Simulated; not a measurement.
**YRePt: a trial structure relaxed**

Aim: relax a trial structure of YRePt and see where it ends.

Method: DFT PBE, scalar-relativistic, plane waves, PAW.

### 1 Starting point

Symmetry: Pm, No. 6, monoclinic system. The conventional cell has a = 3.870 Å, b = 3.809 Å, c = 3.919 Å, α = 90.00°, β = 116.75°, γ = 90.00°. Y (site symmetry m) has 6 Re at 2.86 to 3.14 Å and 6 Pt at 2.92 to 3.02 Å in its first shell of neighbours. Around Re (site symmetry m) lie 2 Pt at 2.10 to 2.12 Å. Around Pt (site symmetry m) lie 2 Re at 2.10 to 2.12 Å.

Structure file:

```
Y Re Pt
1.0
     3.87023    0.00000    0.00000
     0.00000    3.80892    0.00000
    -1.76440    0.00000    3.49984
Y Re Pt
1 1 1
Direct
  0.01452 0.50000 0.00792
  0.29557 0.00000 0.61573
  0.68992 0.00000 0.37635
```

Recipe of the guess: GdNiAs type (P-6m2) distorted into a subgroup (Pm, No. 6). Its size is a rough estimate.

### 2 Probe: one point on a coarse mesh

The input, input.yaml:

```yaml
crystal:
  lattice:
    - [3.87023458, 0.0, 0.0]
    - [0.0, 3.80892087, 0.0]
    - [-1.76440013, 0.0, 3.49983899]
  atoms:
    - { symbol: "Y", position: [0.01451687, 0.5, 0.00792028] }
    - { symbol: Re, position: [0.29556584, 0.0, 0.61573216] }
    - { symbol: Pt, position: [0.68991729, 0.0, 0.37634757] }
basis:
  ecutwfc: 420
kpoints:
  mp_grid: { grid: [6, 4, 6] }
hamiltonian:
  xc: pbe
scf:
  occupations: { method: gaussian, width: 0.1 }
  lower_state_search: "off"
output:
  forces: true
  stress: true
  eigenvalues: true
```

Command:

```sh
dft run input.yaml --threads 1 --pin off --max-ram 2560MiB --backend cpu --events-out ev --progress --plain --runs-dir out
```

The program printed, cut to the lines that bear on the results:

```text
[...]
SCF converged after 7 iterations
Free energy (F): -27236.443349 eV
[...]
E sigma→0 (E₀):  -27236.438235 eV
Entropy (-TS):   -0.010227 eV (-3.409 meV/atom)
Fermi energy:    20.449297 eV
[...]
--- Forces (eV/Å), atoms counted from 1 ---
  atom   1  Y     -0.26553560    -0.00000000    -0.18932243
  atom   2  Re     1.50344210     0.00000000     9.17715895
  atom   3  Pt    -1.23790370    -0.00000000    -8.98777209
[...]
--- Stress (GPa, compression-positive) ---
      136.716032       0.000000       0.559820
        0.000000      31.647180       0.000000
        0.559821       0.000000      54.186998
  P = ⅓ Tr σ = 74.1834 GPa (741.834 kbar)
--- Band table (eV; the first three rows and the last of 60) ---
  k-point 0: bands = ["-79.8873", "-59.4094", "-34.9623", "-34.0431", "-33.8649", "-21.7966", "-21.4450", "-21.3419", "-21.2780", "-1.5494", "-1.5051", "-1.4747", "11.3518", "13.4568", "13.5483", "14.9330", "15.1429", "15.5817", "17.4045", "18.4145", "18.4960", "18.8816", "20.6719", [...]
[...]
```

Run time: 6.2 s. Hardware: 1 thread of Intel Xeon at 2.70GHz, shared host; peak memory 0.42 GiB.

From the probe: pressure 74.2 GPa, largest force 9.30 eV/Å, gap on this mesh none (metal). A cheap, loose relaxation comes first.

### 3 A loose first relaxation

input.yaml: that of step 2 with these lines changed.

```diff
@@ -22 +22,6 @@
   eigenvalues: true
+relax:
+  adjacent_minimum: "off"
+  f_tol: 0.04
+  max_steps: 70
+  cell: { stress_tol: 0.4 }
```

Command:

```sh
dft run input.yaml --threads 1 --pin off --max-ram 2560MiB --backend cpu --events-out ev --progress --plain --runs-dir out
```

The program printed:

```text
Warning: RAYON_NUM_THREADS=1 ignored (pool sized by the plan → 1); use --threads N
Engine: dft, x86_64-unknown-linux-gnu
Pseudopotentials: kind: paw
Pseudopotential: Y, paw, valence charge 11, recommended cutoff 420 eV (normal), Y.paw
Pseudopotential: Re, paw, valence charge 15, recommended cutoff 420 eV (normal), Re.paw
Pseudopotential: Pt, paw, valence charge 18, recommended cutoff 420 eV (normal), Pt.paw
Functional definition: PBE
  parameter kappa = 0.804
  parameter beta = 0.06672455060314922
  exchange = pbe_x(kappa = kappa, mu = beta*pi^2/3)
  correlation = pbe_c(beta = beta)
Crystal: 3 atoms, lattice volume = 51.593 Å³
Basis set: ecut = 420 eV, 1013 PW (Γ), exchange–correlation on 54×54×54 points (8 copies of the dense FFT grid, shifted against one another)
Bands: 27, of which v1, the nominal top of the filled ones, is band 22 counted from 1 (21 counted from 0)
Symmetry: 2 space group operations
Space group: Pm (ITA 6), of the structure as read, at distance tolerance 3.7e-5 Å
k-points: 60 of 144 (time reversal used)
Non-local potential: Y, projectors of the file, l = 0: 3, l = 1: 2, l = 2: 2, l = 3: 1
Non-local potential: Re, projectors of the file, l = 0: 3, l = 1: 2, l = 2: 2, l = 3: 1
Non-local potential: Pt, projectors of the file, l = 0: 3, l = 1: 2, l = 2: 2, l = 3: 1
PAW form: soft (Blöchl's): semilocal exchange-correlation on the pseudo side does not see the compensation charge
PAW one-centre angular grid: Y, 590 points (default); XC on 64 Gauss nodes
PAW one-centre angular grid: Re, 590 points (default); XC on 64 Gauss nodes
PAW one-centre angular grid: Pt, 590 points (default); XC on 64 Gauss nodes
Initial density: superposition of atomic densities (neutral atoms: chi_scale 0, normalization atom), corrected by the library's trained network
Initial wavefunctions: pseudopotential atomic-orbital guess
Functional: x = pbe(κ = 0.804, μ = 0.2195149727645171), c = pbe(β = 0.06672455060314922)
SCF iter   1: F=—  HF=-27236.469170 eV  |F-HF|=—  |Δ(HF+E_count)|=         —  Δρ=1.16e-2  dr2=9.77e-2  ethr=1.77e-3  ⟨swp⟩=5.2  Hψ=6331  notcnv=0
preconditioner: auto → Kerker (q_TF=auto, 2.657 Å⁻¹)  [metal: Δε(μ)=0.018 eV  Ē_g=10.891 eV  σ=0.100 eV  W_gap=0.10  n_scr=20 (ndim 8)  ℏωp=26.4 eV  f_vac=0.000  D(μ)=2.02/eV (n_scr^D=20)]
SCF iter   2: F=—  HF=-27236.453567 eV  |F-HF|=—  |Δ(HF+E_count)|=   1.56e-2  Δρ=6.79e-3  dr2=3.78e-2  ethr=2.22e-4  ⟨swp⟩=1.0  Hψ=2100  notcnv=0
SCF iter   3: F=—  HF=-27236.443559 eV  |F-HF|=—  |Δ(HF+E_count)|=   1.00e-2  Δρ=1.05e-3  dr2=8.36e-4  ethr=8.60e-5  ⟨swp⟩=2.0  Hψ=2080  notcnv=0
SCF iter   4: F=—  HF=-27236.443353 eV  |F-HF|=—  |Δ(HF+E_count)|=   2.07e-4  Δρ=2.51e-4  dr2=5.55e-5  ethr=1.90e-6  ⟨swp⟩=2.0  Hψ=2152  notcnv=0
SCF iter   5: F=—  HF=-27236.443349 eV  |F-HF|=—  |Δ(HF+E_count)|=   3.63e-6  Δρ=6.27e-5  dr2=2.07e-6  ethr=1.26e-7  ⟨swp⟩=2.0  Hψ=2320  notcnv=0  defer=17
SCF iter   6: F=—  HF=-27236.443349 eV  |F-HF|=—  |Δ(HF+E_count)|=   1.36e-8  Δρ=1.57e-5  dr2=1.23e-7  ethr=4.70e-9  ⟨swp⟩=2.3  Hψ=2443  notcnv=0  defer=17
SCF iter   7: F=-27236.443349 eV  HF=-27236.443349 eV  |F-HF|=3.34e-9  |Δ(HF+E_count)|=   1.84e-9  Δρ=3.85e-6  dr2=1.04e-8  ethr=2.27e-10  ⟨swp⟩=6.6  Hψ=5793  notcnv=0
SCF 1 converged in 7 iterations: F = -27236.443349 eV  dr2 = 1.04e-8
relax step   1: F+E_penalty+E_count = -27236.44334891 eV  Δ(F+E_penalty+E_count) = +0.000e0 eV  max|allowed force component| = 9.177e0 eV/Å  Δτ_max = 0.0000 Å  P = +74.183 GPa  Ω = 51.593 Å³  (7 SCF iters, dr2 threshold 1.00e-7 eV, accepted)
Crystal: 3 atoms, lattice volume = 56.142 Å³
Basis set: ecut = 420 eV, 1105 PW (Γ), exchange–correlation on 54×54×54 points (8 copies of the dense FFT grid, shifted against one another)
Initial density: handed on by an earlier stage of this run
Initial wavefunctions: those handed on with the density
iter 1 solved again at ethr=1.46e-3 eV; its pass at ethr=3.10e-3 eV (dr2=6.44e-1 eV) is discarded
SCF iter   1: F=—  HF=-27239.471033 eV  |F-HF|=—  |Δ(HF+E_count)|=         —  Δρ=2.86e-2  dr2=6.46e-1  ethr=1.46e-3  ⟨swp⟩=1.0  Hψ=8805  notcnv=0
preconditioner: auto → Kerker (q_TF=auto, 2.620 Å⁻¹)  [metal: Δε(μ)=0.025 eV  Ē_g=10.283 eV  σ=0.100 eV  W_gap=0.14  n_scr=20 (ndim 8)  ℏωp=25.3 eV  f_vac=0.000  D(μ)=2.64/eV (n_scr^D=20)]
SCF iter   2: F=—  HF=-27239.384030 eV  |F-HF|=—  |Δ(HF+E_count)|=   8.70e-2  Δρ=1.49e-2  dr2=1.83e-1  ethr=1.46e-3  ⟨swp⟩=1.8  Hψ=1744  notcnv=0
SCF iter   3: F=—  HF=-27239.346298 eV  |F-HF|=—  |Δ(HF+E_count)|=   3.77e-2  Δρ=2.35e-3  dr2=4.84e-3  ethr=4.16e-4  ⟨swp⟩=2.0  Hψ=2386  notcnv=0  defer=5
SCF iter   4: F=—  HF=-27239.345014 eV  |F-HF|=—  |Δ(HF+E_count)|=   1.28e-3  Δρ=5.56e-4  dr2=3.30e-4  ethr=1.10e-5  ⟨swp⟩=2.0  Hψ=2771  notcnv=0  defer=5
SCF iter   5: F=—  HF=-27239.344945 eV  |F-HF|=—  |Δ(HF+E_count)|=   6.87e-5  Δρ=1.71e-4  dr2=1.81e-5  ethr=7.51e-7  ⟨swp⟩=2.1  Hψ=2005  notcnv=0  defer=5
SCF iter   6: F=—  HF=-27239.344966 eV  |F-HF|=—  |Δ(HF+E_count)|=   2.12e-5  Δρ=3.54e-5  dr2=7.99e-7  ethr=4.12e-8  ⟨swp⟩=2.3  Hψ=2067  notcnv=0  defer=5
SCF iter   7: F=-27239.344966 eV  HF=-27239.344966 eV  |F-HF|=4.18e-9  |Δ(HF+E_count)|=   5.20e-8  Δρ=8.26e-6  dr2=4.39e-8  ethr=6.82e-10  ⟨swp⟩=5.8  Hψ=6197  notcnv=0
SCF 2 converged in 7 iterations: F = -27239.344966 eV  dr2 = 4.39e-8
relax step   2: F+E_penalty+E_count = -27239.34496623 eV  Δ(F+E_penalty+E_count) = -2.902e0 eV  max|allowed force component| = 1.813e0 eV/Å  Δτ_max = 0.1127 Å  P = +30.804 GPa  Ω = 56.142 Å³  energy of the carried Pulay correction = -2.524e-3 eV  (7 SCF iters, dr2 threshold 3.00e-7 eV, accepted)
Crystal: 3 atoms, lattice volume = 61.763 Å³
Basis set: ecut = 420 eV, 1201 PW (Γ), exchange–correlation on 54×54×54 points (8 copies of the dense FFT grid, shifted against one another)
iter 1 solved again at ethr=9.44e-4 eV; its pass at ethr=3.10e-3 eV (dr2=4.15e-1 eV) is discarded
SCF iter   1: F=—  HF=-27240.111752 eV  |F-HF|=—  |Δ(HF+E_count)|=         —  Δρ=1.81e-2  dr2=4.23e-1  ethr=9.44e-4  ⟨swp⟩=1.0  Hψ=8040  notcnv=0
preconditioner: auto → Kerker (q_TF=auto, 2.578 Å⁻¹)  [metal: Δε(μ)=0.018 eV  Ē_g=9.840 eV  σ=0.100 eV  W_gap=0.10  n_scr=20 (ndim 8)  ℏωp=24.1 eV  f_vac=0.000  D(μ)=3.67/eV (n_scr^D=28)]
SCF iter   2: F=—  HF=-27240.055276 eV  |F-HF|=—  |Δ(HF+E_count)|=   5.65e-2  Δρ=9.25e-3  dr2=1.17e-1  ethr=9.44e-4  ⟨swp⟩=1.7  Hψ=1704  notcnv=0
SCF iter   3: F=—  HF=-27240.032689 eV  |F-HF|=—  |Δ(HF+E_count)|=   2.26e-2  Δρ=1.85e-3  dr2=2.89e-3  ethr=2.65e-4  ⟨swp⟩=2.0  Hψ=2242  notcnv=0
SCF iter   4: F=—  HF=-27240.031838 eV  |F-HF|=—  |Δ(HF+E_count)|=   8.51e-4  Δρ=5.26e-4  dr2=3.10e-4  ethr=6.57e-6  ⟨swp⟩=2.4  Hψ=3113  notcnv=0
SCF iter   5: F=—  HF=-27240.031796 eV  |F-HF|=—  |Δ(HF+E_count)|=   4.19e-5  Δρ=2.31e-4  dr2=4.95e-5  ethr=7.05e-7  ⟨swp⟩=2.0  Hψ=2188  notcnv=0
SCF iter   6: F=—  HF=-27240.031790 eV  |F-HF|=—  |Δ(HF+E_count)|=   5.71e-6  Δρ=4.15e-5  dr2=1.63e-6  ethr=1.12e-7  ⟨swp⟩=2.0  Hψ=1828  notcnv=0
SCF iter   7: F=-27240.031790 eV  HF=-27240.031790 eV  |F-HF|=5.11e-8  |Δ(HF+E_count)|=   1.30e-7  Δρ=1.23e-5  dr2=1.41e-7  ethr=6.82e-10  ⟨swp⟩=5.5  Hψ=6365  notcnv=0
SCF 3 converged in 7 iterations: F = -27240.031790 eV  dr2 = 1.41e-7
relax step   3: F+E_penalty+E_count = -27240.03179023 eV  Δ(F+E_penalty+E_count) = -6.868e-1 eV  max|allowed force component| = 9.807e-1 eV/Å  Δτ_max = 0.0221 Å  P = +8.801 GPa  Ω = 61.763 Å³  energy of the carried Pulay correction = -5.364e-3 eV  (7 SCF iters, dr2 threshold 3.00e-7 eV, accepted)
[... 11 lines left out ...]
relax step   4: F+E_penalty+E_count = -27240.18307745 eV  Δ(F+E_penalty+E_count) = -1.513e-1 eV  max|allowed force component| = 5.207e-1 eV/Å  Δτ_max = 0.0183 Å  P = +1.791 GPa  Ω = 63.378 Å³  energy of the carried Pulay correction = -6.130e-3 eV  (6 SCF iters, dr2 threshold 3.00e-7 eV, accepted)
[... 11 lines left out ...]
relax step   5: F+E_penalty+E_count = -27240.23950836 eV  Δ(F+E_penalty+E_count) = -5.643e-2 eV  max|allowed force component| = 2.117e-1 eV/Å  Δτ_max = 0.0237 Å  P = -1.187 GPa  Ω = 63.175 Å³  energy of the carried Pulay correction = -6.035e-3 eV  (6 SCF iters, dr2 threshold 3.00e-7 eV, accepted)
[... 12 lines left out ...]
relax step   6: F+E_penalty+E_count = -27240.24462520 eV  Δ(F+E_penalty+E_count) = -5.117e-3 eV  max|allowed force component| = 9.409e-2 eV/Å  Δτ_max = 0.0091 Å  P = -0.694 GPa  Ω = 62.834 Å³  energy of the carried Pulay correction = -5.874e-3 eV  (6 SCF iters, dr2 threshold 3.00e-7 eV, accepted)
[... 12 lines left out ...]
relax step   7: F+E_penalty+E_count = -27240.24679357 eV  Δ(F+E_penalty+E_count) = -2.168e-3 eV  max|allowed force component| = 1.403e-2 eV/Å  Δτ_max = 0.0078 Å  P = +0.028 GPa  Ω = 62.622 Å³  energy of the carried Pulay correction = -5.774e-3 eV  (6 SCF iters, dr2 threshold 3.00e-7 eV, accepted)
[... 12 lines left out ...]
relax step   8: F+E_penalty+E_count = -27240.25925790 eV  Δ(F+E_penalty+E_count) = -1.246e-2 eV  max|allowed force component| = 1.598e-2 eV/Å  Δτ_max = 0.0000 Å  P = +0.319 GPa  Ω = 62.622 Å³  stress off target by 6.46e-1 GPa  SCF on the basis re-selected at this cell (its energy is not comparable with the rows above)  (6 SCF iters)
[... 14 lines left out ...]
relax step   9: F+E_penalty+E_count = -27240.25964039 eV  Δ(F+E_penalty+E_count) = -3.825e-4 eV  max|allowed force component| = 2.403e-4 eV/Å  Δτ_max = 0.0024 Å  P = +0.011 GPa  Ω = 62.729 Å³  energy of the carried Pulay correction = -4.275e-5 eV  (6 SCF iters, dr2 threshold 3.00e-7 eV, accepted)
iter 1 solved again at ethr=9.55e-8 eV; its pass at ethr=3.10e-3 eV (dr2=4.20e-5 eV) is discarded
SCF iter   1: F=—  HF=-27240.259678 eV  |F-HF|=—  |Δ(HF+E_count)|=         —  Δρ=1.97e-5  dr2=1.35e-8  ethr=9.55e-8  ⟨swp⟩=3.0  Hψ=9847  notcnv=0
eigensolver tolerance schedule: the retry pair's looser diagonalisation over-reported the residual by 3113.99 of it (diagonalisation noise at 0.11 of the residual, at the tolerance the schedule requests for it); recorded, not acted on — ethr = c·dr2/N_el stays at c = 1.0e-1
preconditioner: auto → Resta (q_TF=auto, 2.572 Å⁻¹)  ε∞=7.3  [insulator: Δε(μ)=0.110 eV  Ē_g=9.528 eV  σ=0.100 eV  W_gap=0.52  n_scr=20 (ndim 8)  ℏωp=23.9 eV  f_vac=0.000  D(μ)=3.33/eV (n_scr^D=26)  ε∞_Penn≈7.3]
SCF iter   2: F=—  HF=-27240.259685 eV  |F-HF|=—  |Δ(HF+E_count)|=   6.88e-6  Δρ=9.97e-6  dr2=3.32e-9  ethr=3.07e-11  ⟨swp⟩=2.4  Hψ=3084  notcnv=0
iter 3 did not close the SCF: its close was put off for the readings that it lacked (scf_convergence_deferred on its scf_iter line)
SCF iter   3: F=-27240.259685 eV  HF=-27240.259685 eV  |F-HF|=1.12e-9  |Δ(HF+E_count)|=   2.14e-7  Δρ=8.63e-7  dr2=1.34e-10  ethr=7.54e-12  ⟨swp⟩=2.2  Hψ=2520  notcnv=0
iter 4 did not close the SCF: its close was put off for the readings that it lacked (scf_convergence_deferred on its scf_iter line)
SCF iter   4: F=-27240.259685 eV  HF=-27240.259685 eV  |F-HF|=3.64e-12  |Δ(HF+E_count)|=   1.17e-9  Δρ=1.77e-7  dr2=1.55e-11  ethr=1.00e-12  ⟨swp⟩=1.0  Hψ=1620  notcnv=0
iter 5 did not close the SCF: its close was put off for the readings that it lacked (scf_convergence_deferred on its scf_iter line)
SCF iter   5: F=-27240.259685 eV  HF=-27240.259685 eV  |F-HF|=3.64e-12  |Δ(HF+E_count)|=    0.00e0  Δρ=3.38e-8  dr2=8.64e-13  ethr=1.00e-12  ⟨swp⟩=1.0  Hψ=1620  notcnv=0
iter 6 did not close the SCF: its close was put off for the readings that it lacked (scf_convergence_deferred on its scf_iter line)
SCF iter   6: F=-27240.259685 eV  HF=-27240.259685 eV  |F-HF|=1.09e-11  |Δ(HF+E_count)|=  1.09e-11  Δρ=8.34e-9  dr2=5.24e-14  ethr=1.00e-12  ⟨swp⟩=1.0  Hψ=1620  notcnv=0
SCF iter   7: F=-27240.259685 eV  HF=-27240.259685 eV  |F-HF|=7.28e-12  |Δ(HF+E_count)|=  7.28e-12  Δρ=1.44e-9  dr2=1.06e-15  ethr=1.00e-12  ⟨swp⟩=1.0  Hψ=3480  notcnv=0
SCF 10 converged in 7 iterations: F = -27240.259685 eV  dr2 = 1.06e-15
relax step  10: F+E_penalty+E_count = -27240.25968548 eV  Δ(F+E_penalty+E_count) = -4.508e-5 eV  max|allowed force component| = 2.069e-4 eV/Å  Δτ_max = 0.0000 Å  P = +0.010 GPa  Ω = 62.729 Å³  stress off target by 2.45e-2 GPa  SCF on the basis re-selected at this cell (its energy is not comparable with the rows above)  (7 SCF iters)
basis re-selected at this cell: Δ(F+E_penalty+E_count) = -4.508e-5 eV, ΔP = -0.001 GPa vs the last step (what re-selecting the basis moved, of the pressure what is left beyond the Pulay correction that the steps carried, after the strain that the cell walked since its last selection, with what the two solves' SCF thresholds leave and, on support functions, any second-order correction that the steps lacked; it is no measure of the basis error at this ecutwfc). This SCF's stress stands 2.45e-2 GPa from its target on what of the cell is left free (relax.cell.stress_tol is 4.00e-1 GPa) and its largest allowed force component is 2.07e-4 eV/Å (relax.f_tol is 4.00e-2 eV/Å): within both
SCF converged after 7 iterations
Free energy (F): -27240.259685 eV
Harris-Foulkes:  -27240.259685 eV  (|F-HF|=7.28e-12)
Internal energy: -27240.243025 eV  (E = F + TS)
E sigma→0 (E₀):  -27240.251355 eV
Entropy (-TS):   -0.016661 eV (-5.554 meV/atom)
Fermi energy:    15.842544 eV
--- Per-component energies (eV) ---
  E_band       = -506.032175
  E_kinetic    = 1481.051444
  E_local      = -3851.230231  (includes V_loc(G=0)·N_el)
  E_nonlocal   = 299.270921
  E_hartree    = 1428.344867
  E_xc         = -838.176894
  E_vxc        = -804.814597  (∫ρ·V_xc dr)
  E_paw        = -20939.015850  (= ΣΔE_a)
  E_vpaw       = -486.999585  (= ΣTr[D̂ρ^β])
  E_aug_tail   = 0.000138  (compensation charges beyond the density's cutoff)
  E_ewald      = -4820.487420
  E_smearing   = -0.016661  (= −TS)
  E_closure    = 0.000000  (closes the sum)
  Σ components = -27240.259685   (vs F -27240.259685, Δ=0.00e0)
--- Forces (eV/Å), atoms counted from 1 ---
  atom   1  Y     -0.00000218     0.00000000     0.00010394
  atom   2  Re     0.00019057     0.00000000     0.00010294
  atom   3  Pt    -0.00018840     0.00000000    -0.00020688
  max |Σ_I F_I| component: 5.88e-9 eV/Å
--- Stress (GPa, compression-positive) ---
        0.017153       0.000000      -0.013804
        0.000000       0.014494       0.000000
       -0.013804       0.000000      -0.001395
  P = ⅓ Tr σ = 0.0101 GPa (0.101 kbar)
--- Band table (eV; the first three rows and the last of 60) ---
  k-point 0: bands = ["-83.0032", "-63.7389", "-37.3142", "-37.3142", "-36.9815", "-26.2492", "-25.6475", "-25.6474", "-25.6467", "-6.2784", "-6.2782", "-6.1403", "8.2566", "11.2068", "12.0903", "12.0909", "12.3299", "12.3301", "14.1143", "14.1160", "14.4383", "15.4029", "15.4041", "17.3409", "17.3417", "18.2035", "20.6198"]
  k-point 1: bands = ["-83.0032", "-63.7390", "-37.3147", "-37.3129", "-36.9814", "-26.2522", "-25.6468", "-25.6463", "-25.6460", "-6.2991", "-6.2812", "-6.1416", "8.6828", "11.3816", "11.6197", "11.8553", "12.1800", "12.2921", "13.7901", "14.2464", "14.6482", "15.5958", "15.6545", "17.4412", "17.6892", "18.6151", "19.0182"]
  k-point 2: bands = ["-83.0032", "-63.7392", "-37.3155", "-37.3101", "-36.9813", "-26.2577", "-25.6470", "-25.6446", "-25.6430", "-6.3391", "-6.2871", "-6.1442", "9.8107", "10.8293", "11.5396", "11.8109", "11.9283", "12.3523", "12.9244", "14.0429", "15.3249", "15.6713", "16.1185", "17.8029", "17.9652", "18.8286", "18.9108"]
  k-point 59: bands = ["-83.0031", "-63.7391", "-37.3156", "-37.3083", "-36.9854", "-26.2374", "-25.6615", "-25.6591", "-25.6401", "-6.3241", "-6.3185", "-6.2848", "10.6482", "10.9583", "11.3522", "11.5088", "11.7188", "13.6875", "13.8856", "14.7794", "15.7317", "16.3515", "16.4205", "16.6833", "16.7684", "17.5419", "18.0906"]
--- Relaxed structure (8 steps of the walk, 8 accepted, 2 SCFs on fresh bases) ---
  F+E_penalty+E_count = -27240.25968548 eV   max|allowed force component| = 2.069e-4 eV/Å   (the final SCF, on the basis selected at the relaxed cell)
  cell:  # Å, volume = 62.7294 Å³
    - [4.359026961729521, 3.029272721781793e-17, -0.10796987585455999]
    - [2.9812818454318023e-17, 3.8089483492447904, 5.603605029446616e-17]
    - [-2.0848723126261564, 3.7678759367271534e-17, 3.829765127959305]
  atoms:
    - { symbol: Y, position: [-4.817614089009786e-6, 0.5000000000000001, 7.637608178609377e-7] }
    - { symbol: Re, position: [0.3333159901996785, 1.2034110084364458e-17, 0.6666866308906876] }
    - { symbol: Pt, position: [0.6666888274144103, -9.187426125292864e-18, 0.3333126153484943] }
```

It took 78 s on 1 thread of Intel Xeon at 2.70GHz, shared host; peak memory 0.47 GiB.

The steps of the relaxation:

```
step  E - E(step 1) (eV/cell)  largest force component (eV/Å)  pressure (GPa)  volume (Å³)
   1                   0.0000                          9.1771           74.18        51.59
   2                  -2.9016                          1.8130           30.80        56.14
   3                  -3.5884                          0.9807            8.80        61.76
   4                  -3.7397                          0.5207            1.79        63.38
   5                  -3.7962                          0.2117           -1.19        63.18
   6                  -3.8013                          0.0941           -0.69        62.83
   7                  -3.8034                          0.0140            0.03        62.62
   8                  -3.8159                          0.0160            0.32        62.62
   9                  -3.8163                          0.0002            0.01        62.73
  10                  -3.8163                          0.0002            0.01        62.73
```

Step 1 is the start. Steps 8, 10 each repeat the geometry before them on a plane-wave basis chosen anew, so the energy can jump there without any move.

|  | before | after | change |
| --- | --- | --- | --- |
| a (Å) | 3.870 | 4.360 | +12.7 % |
| b (Å) | 3.809 | 3.809 | 0.0 % |
| c (Å) | 3.919 | 4.360 | +11.3 % |
| β (°) | 116.75 | 119.98 | +2.8 % |
| volume (Å³/atom) | 17.20 | 20.91 | +21.6 % |
| shortest distance (Å) | 2.096 | 2.518 | +20.1 % |
| space group (0.01 Å) | Pm | P-6m2 | changed |

(Continued in part 2 of 3.)
